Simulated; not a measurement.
# IrRu2: a closer look at a trial structure, part 2 of 2

The task, for IrRu2: see whether it has a gap, which orbitals make up the states near it and how charge is shared, tighten the relaxation, compute its phonons and repeat the electronic structure at other levels of theory.

DFT PBE, scalar-relativistic, plane waves, PAW. The steps go on from the part before.

**6. The same geometry with LDA**

Input file input.yaml:

```yaml
crystal:
  lattice:
    - [2.7059791517, 0.0, 0.0]
    - [-1.3529895759, 2.3434466875, 0.0]
    - [0.0, 0.0, 6.6416357326]
  atoms:
    - { symbol: Ru, position: [0.3333333333, 0.6666666667, 0.6616802623] }
    - { symbol: Ru, position: [0.6666666667, 0.3333333333, 0.3383197377] }
    - { symbol: Ir, position: [0.0, 0.0, 0.0] }
basis:
  ecutwfc: 420
kpoints:
  mp_grid: { grid: [18, 18, 8] }
  band_path:
    path:
      - [[0.0, 0.0, 0.0], [0.5, 0.0, 0.0], [0.33333333, 0.33333333, 0.0], [0.0, 0.0, 0.0], [0.0, 0.0, 0.5], [0.5, 0.0, 0.5], [0.33333333, 0.33333333, 0.5], [0.0, 0.0, 0.5]]
      - [[0.5, 0.0, 0.5], [0.5, 0.0, 0.0]]
      - [[0.33333333, 0.33333333, 0.5], [0.33333333, 0.33333333, 0.0]]
    npoints: 14
hamiltonian:
  xc: lda
scf:
  occupations: { method: gaussian, width: 0.1 }
  n_extra_bands: 7
output:
  forces: true
  stress: true
  eigenvalues: true
  populations: true
  dos: { projected: true, de: 0.02, nscf_kmesh: { grid: [22, 22, 10] } }
  bader: true
  write_density: true
  write_potential: true
  elf: true
  volumetric_format: npy
```

Command:

```
> dft run input.yaml --threads 1 --pin off --max-ram 2560MiB --backend cpu --events-out ev --progress --plain --runs-dir out
```

The log of the run, shortened:

```text
Warning: RAYON_NUM_THREADS=1 ignored (pool sized by the plan → 1); use --threads N
scf.n_extra_bands = 7 over 25 filled bands (N_el = 49.0): the run solves 32 bands
[...]
Pseudopotentials: kind: paw
Pseudopotential: Ru, paw, valence charge 16, recommended cutoff 420 eV (normal), Ru.paw
Pseudopotential: Ir, paw, valence charge 17, recommended cutoff 420 eV (normal), Ir.paw
Functional definition: SPW92
[...]
Crystal: 3 atoms, lattice volume = 42.117 Å³
Basis set: ecut = 420 eV, 845 PW (Γ)
Bands: 32, of which v1, the nominal top of the filled ones, is band 25 counted from 1 (24 counted from 0)
Symmetry: 12 space group operations
Space group: P-3m1 (ITA 164), of the structure as read, at distance tolerance 3.5e-5 Å
k-points: 266 of 2592
[...]
SCF iter   1: F=—  HF=-23179.813810 eV  |F-HF|=—  |Δ(HF+E_count)|=         —  Δρ=1.18e-2  dr2=9.25e-2  ethr=1.77e-3  ⟨swp⟩=5.2  Hψ=29632  notcnv=0  defer=27
[...]
SCF converged after 6 iterations
Free energy (F): -23179.808659 eV
[...]
E sigma→0 (E₀):  -23179.800864 eV
Entropy (-TS):   -0.015590 eV (-5.197 meV/atom)
Fermi energy:    23.318171 eV
[...]
--- Forces (eV/Å), atoms counted from 1 ---
  atom   1  Ru    -0.00000000    -0.00000000    -0.05148867
  atom   2  Ru     0.00000000     0.00000000     0.05148867
  atom   3  Ir     0.00000000     0.00000000     0.00000000
[...]
--- Stress (GPa, compression-positive) ---
      -16.515514       0.000000       0.000000
        0.000000     -16.515514       0.000000
        0.000000       0.000000     -16.528467
  P = ⅓ Tr σ = -16.5198 GPa (-165.198 kbar)
--- Band table (eV; the first three rows and the last of 266) ---
[...]
--- Löwdin populations: 3 sites ---
  site symbol       q [e]
     0     Ru     15.9383
     1     Ru     15.9383
     2     Ir     16.7398
  spilling = 0.007828 (of n_electrons = 49.000000)
--- Bader charges: 3 sites ---
  site symbol  charge [e]  shift [e]
     0     Ru      0.0955     0.0000
     1     Ru      0.0955     0.0000
     2     Ir     -0.1910     0.0001
  estimated error of the sums over rays = 2.7e-4 e
```

It took 46 s on 1 thread of Arm Neoverse V2, shared host; peak memory 0.63 GiB.

By site:

```csv
atom,Löwdin electrons,Bader charge (e),Bader volume (Å³)
Ru1,15.94,+0.10,13.5
Ru2,15.94,+0.10,13.5
Ir3,16.74,-0.19,15.1
```

The Löwdin counts miss 0.38 of the 49 electrons, which the atomic orbitals do not span, so they are no charges.

bands.tsv at the labelled points (eV, zero at the Fermi level; the bands nearest the Fermi level):

```tsv
point	band 21	band 22	band 23	band 24	band 25	band 26	band 27	band 28
Γ	-2.46	-2.46	-2.29	-1.94	-0.43	-0.43	0.24	0.24
M	-2.12	-2.02	1.34	1.51	1.61	1.97	2.00	2.81
K	-2.56	-0.97	-0.97	-0.45	0.43	0.78	0.78	5.47
Γ	-2.46	-2.46	-2.29	-1.94	-0.43	-0.43	0.24	0.24
A	-2.57	-2.30	-2.30	-0.76	-0.76	-0.40	-0.40	0.47
L	-1.19	-0.20	0.30	0.43	1.38	1.45	1.66	1.81
H	-3.02	-1.18	-1.18	-0.72	1.11	1.32	1.32	6.81
A	-2.57	-2.30	-2.30	-0.76	-0.76	-0.40	-0.40	0.47
L	-1.19	-0.20	0.30	0.43	1.38	1.45	1.66	1.81
M	-2.12	-2.02	1.34	1.51	1.61	1.97	2.00	2.81
H	-3.02	-1.18	-1.18	-0.72	1.11	1.32	1.32	6.81
K	-2.56	-0.97	-0.97	-0.45	0.43	0.78	0.78	5.47
```

States per cell in windows of 1 eV, from dos.tsv and pdos.tsv (zero at the Fermi level):

```csv
from,to,total,Ru 5s,Ru 4d,Ir 5d
-8,-7,0.32,0.08,0.03,0.04
-7,-6,1.68,0.23,0.44,0.74
-6,-5,4.08,0.47,1.94,1.53
-5,-4,3.45,0.13,2.18,1.04
-4,-3,3.60,0.13,2.11,1.22
-3,-2,4.81,0.18,3.13,1.30
-2,-1,3.46,0.12,2.21,0.96
-1,0,3.38,0.09,2.21,0.95
0,1,3.00,0.08,2.05,0.79
1,2,3.76,0.10,2.66,0.91
2,3,0.78,0.15,0.33,0.12
3,4,0.77,0.19,0.20,0.10
4,5,0.74,0.20,0.12,0.07
5,6,0.72,0.16,0.07,0.04
```

Below -8 eV lie 24 or so more states.

Density in a lattice plane of the grid's cell (edges 2.71 and 6.64 Å, at 0.000 of the third edge), which holds Ir.

Ten even steps from '0' (0.18 e/Å³) to '9' (8.95 e/Å³):
```
9841000148
4310000013
0000000000
0000000000
0000000000
0000111000
0000121000
0000010000
0000000000
0000000000
0000000000
0000010000
0000121000
0000111000
0000000000
0000000000
0000000000
4310000013
9841000148
9962000269
```
Columns run along the first of these edges and rows up along the second, over one cell in 10 and 20 even steps from the bottom left corner. Atoms in the plane (fractional): Ir at (0.00, 0.00).

ELF in the same plane.

Values, 12 rows by 6 columns:
```
0.64 0.58 0.30 0.32 0.30 0.58
0.28 0.31 0.29 0.23 0.29 0.31
0.33 0.27 0.24 0.30 0.24 0.27
0.31 0.25 0.35 0.49 0.35 0.25
0.25 0.24 0.25 0.30 0.25 0.24
0.20 0.24 0.30 0.33 0.30 0.24
0.25 0.24 0.25 0.30 0.25 0.24
0.31 0.25 0.35 0.49 0.35 0.25
0.33 0.27 0.24 0.30 0.24 0.27
0.28 0.31 0.29 0.23 0.29 0.31
0.64 0.58 0.30 0.32 0.30 0.58
0.28 0.65 0.38 0.37 0.38 0.65
```
Columns run along the first of these edges and rows up along the second, over one cell in 6 and 12 even steps from the bottom left corner. Atoms in the plane (fractional): Ir at (0.00, 0.00).

Both are smooth fields of the valence electrons: close to the nuclei they are not physical.

**7. Comparison of the levels of theory**

```csv
level,gap (eV),pressure (GPa),CPU time,against the first
PBE,0.00,0.0,47 s,× 1
LDA,0.00,-16.5,46 s,× 0.98
```

All at the geometry relaxed with the first.

**8. Summary of results**

What follows sums up all 2 parts.

| quantity | value |
| --- | --- |
| gap | none (metal) |
| states at the Fermi level | 2.90 per eV per cell |
| Bader charges | Ru +0.10, Ir -0.20 e |
| gap (LDA) | none (metal) |
| states at the Fermi level (LDA) | 2.89 per eV per cell |
| Bader charges (LDA) | Ru +0.10, Ir -0.19 e |

What this shows: Bands cross the Fermi level: a metal at this level of theory. Of the projected weight within 0.25 eV of the Fermi level, the largest part is Ru 4d (71 %). Bader charges reach 0.2 e, so charge transfer in this metal is small. All levels find a metal. At this fixed cell LDA gives -16.5 GPa, so it would relax to a smaller volume. These runs have no spin-orbit coupling; with Ir it would split and shift bands.
